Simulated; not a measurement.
# Si3N4: one candidate of a structure search, part 3 of 3

Where does this trial cell of Si3N4 go when cell and atoms are let free?

DFT PBE, scalar-relativistic, plane waves, PAW. Earlier steps stand in the parts before.

### Step 6. Full relaxation

The end of the coarse run is made exact in the group found at a tolerance of 0.06 Å and reduced to its primitive cell.

input.yaml

```yaml
crystal:
  lattice:
    - [0.0, 4.3410457916, 4.3410457916]
    - [4.3410457916, 0.0, 4.3410457916]
    - [4.3410457916, 4.3410457916, 0.0]
  atoms:
    - { symbol: Si, position: [0.5, 0.0, 0.5] }
    - { symbol: Si, position: [0.5, 0.0, 0.0] }
    - { symbol: Si, position: [0.0, 0.0, 0.5] }
    - { symbol: Si, position: [0.0, 0.5, 0.0] }
    - { symbol: Si, position: [0.0, 0.5, 0.5] }
    - { symbol: Si, position: [0.5, 0.5, 0.0] }
    - { symbol: "N", position: [0.8553847271, 0.4338458186, 0.8553847271] }
    - { symbol: "N", position: [0.1446152729, 0.1446152729, 0.1446152729] }
    - { symbol: "N", position: [0.8553847271, 0.8553847271, 0.8553847271] }
    - { symbol: "N", position: [0.5661541814, 0.1446152729, 0.1446152729] }
    - { symbol: "N", position: [0.8553847271, 0.8553847271, 0.4338458186] }
    - { symbol: "N", position: [0.4338458186, 0.8553847271, 0.8553847271] }
    - { symbol: "N", position: [0.1446152729, 0.1446152729, 0.5661541814] }
    - { symbol: "N", position: [0.1446152729, 0.5661541814, 0.1446152729] }
basis:
  ecutwfc: 420
kpoints:
  mp_grid: { grid: [8, 8, 8] }
hamiltonian:
  xc: pbe
scf:
  occupations: { method: gaussian, width: 0.1 }
output:
  forces: true
  stress: true
  eigenvalues: true
relax:
  adjacent_minimum: "off"
  f_tol: 0.01
  max_steps: 80
  cell: { stress_tol: 0.05 }
```

The run is started by

```bash
> dft run input.yaml --threads 1 --pin off --max-ram 2560MiB --backend cpu --events-out ev --progress --plain --runs-dir out
```

Log:

```text
Warning: RAYON_NUM_THREADS=1 ignored (pool sized by the plan → 1); use --threads N
Engine: dft, x86_64-unknown-linux-gnu
Pseudopotentials: kind: paw
Pseudopotential: Si, paw, valence charge 4, recommended cutoff 420 eV (normal), Si.paw
Pseudopotential: N, paw, valence charge 5, recommended cutoff 420 eV (normal), N.paw
Functional definition: PBE
  parameter kappa = 0.804
  parameter beta = 0.06672455060314922
  exchange = pbe_x(kappa = kappa, mu = beta*pi^2/3)
  correlation = pbe_c(beta = beta)
Crystal: 14 atoms, lattice volume = 163.611 Å³
Basis set: ecut = 420 eV, 3143 PW (Γ), exchange–correlation on 90×90×90 points (8 copies of the dense FFT grid, shifted against one another)
Bands: 46, of which v1, the nominal top of the filled ones, is band 32 counted from 1 (31 counted from 0)
Symmetry: 48 space group operations
Space group: Fm-3m (ITA 225), of the structure as read, at distance tolerance 5.5e-5 Å
k-points: 29 of 512
Non-local potential: Si, projectors of the file, l = 0: 2, l = 1: 2, l = 2: 2
Non-local potential: N, projectors of the file, l = 0: 2, l = 1: 2, l = 2: 1
PAW form: soft (Blöchl's): semilocal exchange-correlation on the pseudo side does not see the compensation charge
PAW one-centre angular grid: Si, 110 points (default); XC on 64 Gauss nodes
PAW one-centre angular grid: N, 110 points (default); XC on 64 Gauss nodes
Initial density: superposition of atomic densities (neutral atoms: chi_scale 0, normalization atom), corrected by the library's trained network
Initial wavefunctions: pseudopotential atomic-orbital guess
Functional: x = pbe(κ = 0.804, μ = 0.2195149727645171), c = pbe(β = 0.06672455060314922)
SCF iter   1: F=—  HF=-6882.012667 eV  |F-HF|=—  |Δ(HF+E_count)|=         —  Δρ=3.27e-2  dr2=2.61e0  ethr=1.77e-3  ⟨swp⟩=9.5  Hψ=7274  notcnv=0  defer=29
preconditioner: auto → Kerker (q_TF=auto, 2.333 Å⁻¹)  [metal: Δε(μ)=0.016 eV  Ē_g=10.892 eV  σ=0.100 eV  W_gap=0.09  n_scr=26 (ndim 8)  ℏωp=23.2 eV  f_vac=0.005  D(μ)=5.60/eV (n_scr^D=50)]
SCF iter   2: F=—  HF=-6881.629202 eV  |F-HF|=—  |Δ(HF+E_count)|=   3.83e-1  Δρ=1.32e-2  dr2=6.48e-1  ethr=1.77e-3  ⟨swp⟩=2.0  Hψ=1774  notcnv=0  defer=113
SCF iter   3: F=—  HF=-6881.507048 eV  |F-HF|=—  |Δ(HF+E_count)|=   1.22e-1  Δρ=3.19e-3  dr2=4.77e-2  ethr=1.01e-3  ⟨swp⟩=2.4  Hψ=1742  notcnv=0  defer=145
SCF iter   4: F=—  HF=-6881.494403 eV  |F-HF|=—  |Δ(HF+E_count)|=   1.26e-2  Δρ=1.01e-3  dr2=2.99e-3  ethr=7.46e-5  ⟨swp⟩=2.7  Hψ=1962  notcnv=0  defer=145
SCF iter   5: F=—  HF=-6881.494659 eV  |F-HF|=—  |Δ(HF+E_count)|=   2.57e-4  Δρ=3.43e-4  dr2=3.39e-4  ethr=4.67e-6  ⟨swp⟩=2.0  Hψ=1559  notcnv=0  defer=146
SCF iter   6: F=—  HF=-6881.494801 eV  |F-HF|=—  |Δ(HF+E_count)|=   1.42e-4  Δρ=9.93e-5  dr2=1.96e-5  ethr=5.29e-7  ⟨swp⟩=2.8  Hψ=2151  notcnv=0  defer=146
SCF iter   7: F=—  HF=-6881.495075 eV  |F-HF|=—  |Δ(HF+E_count)|=   2.75e-4  Δρ=2.03e-5  dr2=6.82e-7  ethr=3.06e-8  ⟨swp⟩=2.0  Hψ=2043  notcnv=0  defer=148
SCF iter   8: F=-6881.495076 eV  HF=-6881.495076 eV  |F-HF|=1.38e-8  |Δ(HF+E_count)|=   7.64e-7  Δρ=3.72e-6  dr2=3.02e-8  ethr=1.56e-10  ⟨swp⟩=14.9  Hψ=7312  notcnv=0
SCF 1 converged in 8 iterations: F = -6881.495076 eV  dr2 = 3.02e-8
relax step   1: F+E_penalty+E_count = -6881.49507624 eV  Δ(F+E_penalty+E_count) = +0.000e0 eV  max|allowed force component| = 1.221e-2 eV/Å  Δτ_max = 0.0000 Å  P = +0.024 GPa  Ω = 163.611 Å³  (8 SCF iters, dr2 threshold 1.00e-7 eV, accepted)
Crystal: 14 atoms, lattice volume = 163.670 Å³
Initial density: handed on by an earlier stage of this run
Initial wavefunctions: those handed on with the density
iter 1 solved again at ethr=3.96e-8 eV; its pass at ethr=3.10e-3 eV (dr2=2.53e-5 eV) is discarded
SCF iter   1: F=—  HF=-6881.494776 eV  |F-HF|=—  |Δ(HF+E_count)|=         —  Δρ=1.36e-4  dr2=2.92e-5  ethr=3.96e-8  ⟨swp⟩=2.0  Hψ=4896  notcnv=0
preconditioner: auto → Kerker (q_TF=auto, 2.333 Å⁻¹)  [metal: Δε(μ)=0.021 eV  Ē_g=11.114 eV  σ=0.100 eV  W_gap=0.12  n_scr=26 (ndim 8)  ℏωp=23.2 eV  f_vac=0.002  D(μ)=4.77/eV (n_scr^D=26)]
SCF iter   2: F=—  HF=-6881.494941 eV  |F-HF|=—  |Δ(HF+E_count)|=   1.65e-4  Δρ=6.74e-5  dr2=7.61e-6  ethr=3.96e-8  ⟨swp⟩=1.3  Hψ=1560  notcnv=0
SCF iter   3: F=—  HF=-6881.495020 eV  |F-HF|=—  |Δ(HF+E_count)|=   7.94e-5  Δρ=1.01e-5  dr2=1.63e-7  ethr=1.19e-8  ⟨swp⟩=2.4  Hψ=1985  notcnv=0
SCF iter   4: F=—  HF=-6881.495020 eV  |F-HF|=—  |Δ(HF+E_count)|=   2.64e-9  Δρ=1.98e-6  dr2=1.22e-8  ethr=2.55e-10  ⟨swp⟩=2.1  Hψ=2021  notcnv=0
iter 5 did not close the SCF: its close was put off for the readings that it lacked (scf_convergence_deferred on its scf_iter line)
SCF iter   5: F=-6881.495020 eV  HF=-6881.495020 eV  |F-HF|=4.65e-10  |Δ(HF+E_count)|=  9.78e-10  Δρ=6.99e-7  dr2=2.05e-9  ethr=1.91e-11  ⟨swp⟩=2.5  Hψ=2263  notcnv=0
SCF iter   6: F=-6881.495020 eV  HF=-6881.495020 eV  |F-HF|=1.18e-11  |Δ(HF+E_count)|=  4.00e-11  Δρ=2.40e-7  dr2=2.14e-10  ethr=3.20e-12  ⟨swp⟩=2.1  Hψ=3994  notcnv=0
SCF 2 converged in 6 iterations: F = -6881.495020 eV  dr2 = 2.14e-10
relax step   2: F+E_penalty+E_count = -6881.49502024 eV  Δ(F+E_penalty+E_count) = +5.600e-5 eV  max|allowed force component| = 2.760e-3 eV/Å  Δτ_max = 0.0010 Å  P = -0.007 GPa  Ω = 163.670 Å³  energy of the carried Pulay correction = -1.672e-4 eV  (6 SCF iters, dr2 threshold 9.31e-9 eV, accepted)
Initial wavefunctions: pseudopotential atomic-orbital guess (no wavefunctions were taken with the density)
iter 1 solved again at ethr=2.93e-8 eV; its pass at ethr=3.10e-3 eV (dr2=1.88e-5 eV) is discarded
SCF iter   1: F=—  HF=-6881.494869 eV  |F-HF|=—  |Δ(HF+E_count)|=         —  Δρ=1.55e-6  dr2=1.36e-9  ethr=2.93e-8  ⟨swp⟩=4.2  Hψ=11357  notcnv=0
eigensolver tolerance schedule: the retry pair's looser diagonalisation over-reported the residual by 13811.67 of it (diagonalisation noise at 0.15 of the residual, at the tolerance the schedule requests for it); recorded, not acted on — ethr = c·dr2/N_el stays at c = 1.0e-1
preconditioner: auto → Kerker (q_TF=auto, 2.333 Å⁻¹)  [metal: Δε(μ)=0.021 eV  Ē_g=11.116 eV  σ=0.100 eV  W_gap=0.12  n_scr=26 (ndim 8)  ℏωp=23.2 eV  f_vac=0.002  D(μ)=4.77/eV (n_scr^D=26)]
SCF iter   2: F=—  HF=-6881.495117 eV  |F-HF|=—  |Δ(HF+E_count)|=   2.49e-4  Δρ=9.72e-7  dr2=6.07e-10  ethr=2.12e-12  ⟨swp⟩=4.1  Hψ=3654  notcnv=0
SCF iter   3: F=—  HF=-6881.495117 eV  |F-HF|=—  |Δ(HF+E_count)|=  1.86e-10  Δρ=6.00e-7  dr2=2.43e-10  ethr=1.00e-12  ⟨swp⟩=1.0  Hψ=1323  notcnv=0
iter 4 did not close the SCF: its close was put off for the readings that it lacked (scf_convergence_deferred on its scf_iter line)
SCF iter   4: F=-6881.495117 eV  HF=-6881.495117 eV  |F-HF|=2.09e-11  |Δ(HF+E_count)|=  1.79e-10  Δρ=9.58e-8  dr2=4.06e-11  ethr=1.00e-12  ⟨swp⟩=2.0  Hψ=2255  notcnv=0
iter 5 did not close the SCF: its close was put off for the readings that it lacked (scf_convergence_deferred on its scf_iter line)
SCF iter   5: F=-6881.495117 eV  HF=-6881.495117 eV  |F-HF|=1.82e-12  |Δ(HF+E_count)|=  1.82e-12  Δρ=5.88e-8  dr2=5.20e-12  ethr=1.00e-12  ⟨swp⟩=1.0  Hψ=1323  notcnv=0
iter 6 did not close the SCF: its close was put off for the readings that it lacked (scf_convergence_deferred on its scf_iter line)
SCF iter   6: F=-6881.495117 eV  HF=-6881.495117 eV  |F-HF|=1.82e-12  |Δ(HF+E_count)|=  9.09e-13  Δρ=3.88e-8  dr2=1.77e-12  ethr=1.00e-12  ⟨swp⟩=1.0  Hψ=1331  notcnv=0  defer=1
iter 7 did not close the SCF: its close was put off for the readings that it lacked (scf_convergence_deferred on its scf_iter line)
SCF iter   7: F=-6881.495117 eV  HF=-6881.495117 eV  |F-HF|=2.73e-12  |Δ(HF+E_count)|=  4.55e-12  Δρ=1.77e-8  dr2=2.47e-13  ethr=1.00e-12  ⟨swp⟩=1.0  Hψ=1320  notcnv=0  defer=1
SCF iter   8: F=-6881.495117 eV  HF=-6881.495117 eV  |F-HF|=2.73e-12  |Δ(HF+E_count)|=  3.64e-12  Δρ=6.32e-9  dr2=3.58e-14  ethr=1.00e-12  ⟨swp⟩=4.3  Hψ=3355  notcnv=0
SCF 3 converged in 8 iterations: F = -6881.495117 eV  dr2 = 3.58e-14
relax step   3: F+E_penalty+E_count = -6881.49511740 eV  Δ(F+E_penalty+E_count) = -9.716e-5 eV  max|allowed force component| = 2.758e-3 eV/Å  Δτ_max = 0.0000 Å  P = -0.005 GPa  Ω = 163.670 Å³  stress off target by 4.71e-3 GPa  SCF on the basis re-selected at this cell (its energy is not comparable with the rows above)  (8 SCF iters)
basis re-selected at this cell: Δ(F+E_penalty+E_count) = -9.716e-5 eV, ΔP = +0.002 GPa vs the last step (what re-selecting the basis moved, of the pressure what is left beyond the Pulay correction that the steps carried, after the strain that the cell walked since its last selection, with what the two solves' SCF thresholds leave and, on support functions, any second-order correction that the steps lacked; it is no measure of the basis error at this ecutwfc). This SCF's stress stands 4.71e-3 GPa from its target on what of the cell is left free (relax.cell.stress_tol is 5.00e-2 GPa) and its largest allowed force component is 2.76e-3 eV/Å (relax.f_tol is 1.00e-2 eV/Å): within both
SCF converged after 8 iterations
Free energy (F): -6881.495117 eV
Harris-Foulkes:  -6881.495117 eV  (|F-HF|=2.73e-12)
Internal energy: -6881.471250 eV  (E = F + TS)
E sigma→0 (E₀):  -6881.483184 eV
Entropy (-TS):   -0.023867 eV (-1.705 meV/atom)
Fermi energy:    7.949234 eV
--- Per-component energies (eV) ---
  E_band       = 16.084229
  E_kinetic    = 1319.216947
  E_local      = -2502.786886  (includes V_loc(G=0)·N_el)
  E_nonlocal   = 509.631596
  E_hartree    = 876.994792
  E_xc         = -814.906129
  E_vxc        = -896.543510  (∫ρ·V_xc dr)
  E_paw        = -4094.030006  (= ΣΔE_a)
  E_vpaw       = -167.424317  (= ΣTr[D̂ρ^β])
  E_aug_tail   = 0.000807  (compensation charges beyond the density's cutoff)
  E_ewald      = -2175.592371
  E_smearing   = -0.023867  (= −TS)
  E_closure    = -0.000000  (closes the sum)
  Σ components = -6881.495117   (vs F -6881.495117, Δ=0.00e0)
--- Forces (eV/Å), atoms counted from 1 ---
  atom   1  Si     0.00000000    -0.00000000     0.00000000
  atom   2  Si     0.00000000    -0.00000000    -0.00000000
  atom   3  Si     0.00000000     0.00000000     0.00000000
  atom   4  Si     0.00000000    -0.00000000    -0.00000000
  atom   5  Si     0.00000000     0.00000000    -0.00000000
  atom   6  Si    -0.00000000    -0.00000000    -0.00000000
  atom   7  N      0.00275766    -0.00275766     0.00275766
  atom   8  N      0.00275766     0.00275766     0.00275766
  atom   9  N     -0.00275766    -0.00275766    -0.00275766
  atom  10  N      0.00275766    -0.00275766    -0.00275766
  atom  11  N      0.00275766     0.00275766    -0.00275766
  atom  12  N     -0.00275766     0.00275766     0.00275766
  atom  13  N     -0.00275766    -0.00275766     0.00275766
  atom  14  N     -0.00275766     0.00275766    -0.00275766
  max |Σ_I F_I| component: 5.81e-17 eV/Å
--- Stress (GPa, compression-positive) ---
       -0.004709       0.000000       0.000000
        0.000000      -0.004709       0.000000
        0.000000       0.000000      -0.004709
  P = ⅓ Tr σ = -0.0047 GPa (-0.047 kbar)
--- Band table (eV; the first three rows and the last of 29) ---
  k-point 0: bands = ["-10.9447", "-8.3413", "-7.8017", "-7.8017", "-7.8017", "-7.6872", "-7.6872", "-7.6872", "-1.9703", "-1.9703", "0.0841", "0.0841", "0.0841", "0.7878", "0.7878", "0.7878", "1.5023", "1.9164", "1.9164", "1.9164", "3.5077", "3.5077", "5.2770", "5.2770", "5.2770", "5.5038", "5.6334", "6.4969", "6.4969", "6.4969", "6.9762", "6.9762", "6.9762", "9.1833", "9.1833", "9.1833", "12.1083", "12.1083", "12.1083", "12.2921", "12.2921", "12.2921", "13.0346", "13.0346", "14.8039", "14.8039"]
  k-point 1: bands = ["-10.8891", "-8.6426", "-7.8830", "-7.8830", "-7.8499", "-7.6052", "-7.6052", "-7.3790", "-1.9357", "-1.9357", "0.0645", "0.2157", "0.2157", "0.4977", "0.4977", "0.7385", "1.6173", "1.9310", "2.1148", "2.1148", "3.4399", "3.4399", "5.2078", "5.2078", "5.2310", "5.3339", "5.6441", "6.5144", "6.5144", "6.5201", "7.0536", "7.0536", "7.2335", "9.0276", "9.1369", "9.1369", "11.7428", "11.7428", "11.8813", "12.1911", "12.3065", "12.3065", "13.1394", "13.1394", "14.6999", "14.6999"]
  k-point 2: bands = ["-10.7243", "-9.1439", "-7.9828", "-7.9828", "-7.8636", "-7.5041", "-7.5041", "-6.9937", "-1.8090", "-1.8090", "-0.0662", "-0.0662", "0.0373", "0.5848", "0.5848", "0.6022", "1.9492", "1.9677", "2.3277", "2.3277", "3.3185", "3.3185", "4.6682", "5.0402", "5.0402", "5.1217", "5.9909", "6.6010", "6.6010", "6.8424", "7.2072", "7.2072", "7.5413", "8.6920", "8.9985", "8.9985", "10.9034", "11.1476", "11.1476", "12.3572", "12.3572", "12.3931", "13.1562", "13.1562", "14.7618", "14.7618"]
  k-point 28: bands = ["-9.8794", "-9.8794", "-9.0484", "-8.4294", "-7.5679", "-7.5679", "-6.9117", "-6.1511", "-1.4135", "-1.4105", "-1.1741", "-1.1741", "0.2934", "0.2934", "1.4276", "1.5892", "2.0914", "2.0914", "2.3124", "2.8443", "3.5224", "3.5224", "3.8115", "3.8115", "4.5857", "4.8617", "5.5723", "6.1008", "6.7007", "7.4394", "7.4394", "8.3402", "8.5860", "8.7268", "9.4254", "9.4254", "9.9592", "9.9592", "10.4411", "10.7469", "10.8311", "11.7473", "13.3955", "13.3955", "15.9165", "15.9165"]
--- Relaxed structure (2 steps of the walk, 2 accepted, 1 SCFs on fresh bases) ---
  F+E_penalty+E_count = -6881.49511740 eV   max|allowed force component| = 2.758e-3 eV/Å   (the final SCF, on the basis selected at the relaxed cell)
  cell:  # Å, volume = 163.6698 Å³
    - [-2.86614676850377e-35, 4.341564029696803, 4.341564029696803]
    - [4.341564029696803, -3.662298648643705e-35, 4.341564029696803]
    - [4.341564029696803, 4.341564029696803, -3.9807594006996796e-35]
  atoms:
    - { symbol: Si, position: [0.49999999999999994, 0.0, 0.4999999999999999] }
    - { symbol: Si, position: [0.49999999999999994, 0.0, 0.0] }
    - { symbol: Si, position: [-5.351913988346778e-21, -5.351913988346778e-21, 0.49999999999999994] }
    - { symbol: Si, position: [0.0, 0.49999999999999994, 0.0] }
    - { symbol: Si, position: [0.0, 0.49999999999999994, 0.4999999999999999] }
    - { symbol: Si, position: [0.49999999999999994, 0.49999999999999994, 0.0] }
    - { symbol: N, position: [0.8553153998967257, 0.43405380030982277, 0.8553153998967258] }
    - { symbol: N, position: [0.14468460010327422, 0.14468460010327422, 0.14468460010327422] }
    - { symbol: N, position: [0.8553153998967257, 0.8553153998967257, 0.8553153998967257] }
    - { symbol: N, position: [0.565946199690177, 0.14468460010327422, 0.14468460010327422] }
    - { symbol: N, position: [0.8553153998967257, 0.8553153998967257, 0.43405380030982277] }
    - { symbol: N, position: [0.43405380030982277, 0.8553153998967257, 0.8553153998967258] }
    - { symbol: N, position: [0.14468460010327422, 0.14468460010327422, 0.565946199690177] }
    - { symbol: N, position: [0.14468460010327422, 0.565946199690177, 0.14468460010327422] }
```

Wall time 38 s (1 thread of Intel Xeon Platinum 8259CL at 2.50GHz (Skylake/Cascade Lake), shared host); peak memory 0.58 GiB.

Step by step:

```csv
step,energy from step 1 (eV/cell),largest force component (eV/Å),pressure (GPa),volume (Å³)
1,0.0000,0.0122,0.02,163.61
2,0.0001,0.0028,-0.01,163.67
3,0.0000,0.0028,0.00,163.67
```

Step 1 is the start. Step 3 repeats the geometry before it on a plane-wave basis chosen anew for that cell, so its energy need not be comparable with the rows above.

|  | before | after | change |
| --- | --- | --- | --- |
| a (Å) | 6.139 | 6.140 | 0.0 % |
| b (Å) | 6.139 | 6.140 | 0.0 % |
| c (Å) | 6.139 | 6.140 | 0.0 % |
| volume (Å³/atom) | 11.69 | 11.69 | 0.0 % |
| shortest distance (Å) | 1.803 | 1.803 | 0.0 % |
| space group (0.01 Å) | Fm-3m | Fm-3m | same |

Forces and stress were held to the start's 48 operations: a distortion of lower symmetry was not tested.

### Step 7. Changed: ecutrho_ratio 9, mp_grid.grid [10, 10, 10]

input.yaml

```yaml
crystal:
  lattice:
    - [0.0, 4.3415640297, 4.3415640297]
    - [4.3415640297, 0.0, 4.3415640297]
    - [4.3415640297, 4.3415640297, 0.0]
  atoms:
    - { symbol: Si, position: [0.5, 0.0, 0.5] }
    - { symbol: Si, position: [0.5, 0.0, 0.0] }
    - { symbol: Si, position: [0.0, 0.0, 0.5] }
    - { symbol: Si, position: [0.0, 0.5, 0.0] }
    - { symbol: Si, position: [0.0, 0.5, 0.5] }
    - { symbol: Si, position: [0.5, 0.5, 0.0] }
    - { symbol: "N", position: [0.8553153999, 0.4340538003, 0.8553153999] }
    - { symbol: "N", position: [0.1446846001, 0.1446846001, 0.1446846001] }
    - { symbol: "N", position: [0.8553153999, 0.8553153999, 0.8553153999] }
    - { symbol: "N", position: [0.5659461997, 0.1446846001, 0.1446846001] }
    - { symbol: "N", position: [0.8553153999, 0.8553153999, 0.4340538003] }
    - { symbol: "N", position: [0.4340538003, 0.8553153999, 0.8553153999] }
    - { symbol: "N", position: [0.1446846001, 0.1446846001, 0.5659461997] }
    - { symbol: "N", position: [0.1446846001, 0.5659461997, 0.1446846001] }
basis:
  ecutwfc: 420
  ecutrho_ratio: 9
kpoints:
  mp_grid: { grid: [10, 10, 10] }
hamiltonian:
  xc: pbe
scf:
  occupations: { method: gaussian, width: 0.1 }
output:
  forces: true
  eigenvalues: true
  stress: true
```

The run is started by

```bash
> dft run input.yaml --threads 1 --pin off --max-ram 2560MiB --backend cpu --events-out ev --progress --plain --runs-dir out
```

Log (excerpt; [...] marks lines left out):

```text
Warning: RAYON_NUM_THREADS=1 ignored (pool sized by the plan → 1); use --threads N
[...]
[... 4 set-up lines as earlier in the session ...]
[...]
Crystal: 14 atoms, lattice volume = 163.670 Å³
[...]
  atom   5  Si     0.00000000    -0.00000000    -0.00000000
  atom   6  Si     0.00000000    -0.00000000     0.00000000
  atom   7  N      0.00261453    -0.00261453     0.00261453
  atom   8  N      0.00261453     0.00261453     0.00261453
[...]
--- Stress (GPa, compression-positive) ---
       -0.000653       0.000000       0.000000
        0.000000      -0.000653       0.000000
        0.000000       0.000000      -0.000653
  P = ⅓ Tr σ = -0.0007 GPa (-0.007 kbar)
--- Band table (eV; the first three rows and the last of 47) ---
[...]
```

Run time: 20 s. Hardware: 1 thread of Intel Xeon Platinum 8259CL at 2.50GHz (Skylake/Cascade Lake), shared host; peak memory 0.77 GiB.

```tsv
run	ending	energy change	pressure (GPa)	gap (eV)	force (eV/Å)	cycles	time
step 6	converged	0	0.0	0.00	0.00	-	38 s
variant	converged	-0.2 meV/atom	0.0	0.00	0.00	8	20 s
```

Changing the numerical grids and k-point mesh leaves the energy as it was (-0.2 meV/atom).

### Step 8. Summary of results

This closing draws on all 3 parts. Changes of volume or cell count from the first structure of part 1.

```
                                                              quantity                                                                      value
                                symmetry at the end (tolerance 0.05 Å)                                                space group Fm-3m (No. 225)
                                                     conventional cell  a = 8.683 Å, b = 8.683 Å, c = 8.683 Å, α = 90.00°, β = 90.00°, γ = 90.00°
                                                                volume                                                              11.69 Å³/atom
energy over the elements (uncorrected; H, N, O, F and Cl as molecules)                                                              +0.39 eV/atom
                                                       gap on the mesh                                                               none (metal)
```

What this shows: The space group Fm-3m (No. 225) is kept, and the volume per atom grows by 12.4 % from the first guess. With a positive formation energy it can't be a ground state. No finished test with a distortion of lower symmetry is shown, so the end may be a saddle point. A spin-polarised run here lost its starting moments, which speaks against magnetism, though one start doesn't rule it out. Other magnetic orders were not searched.
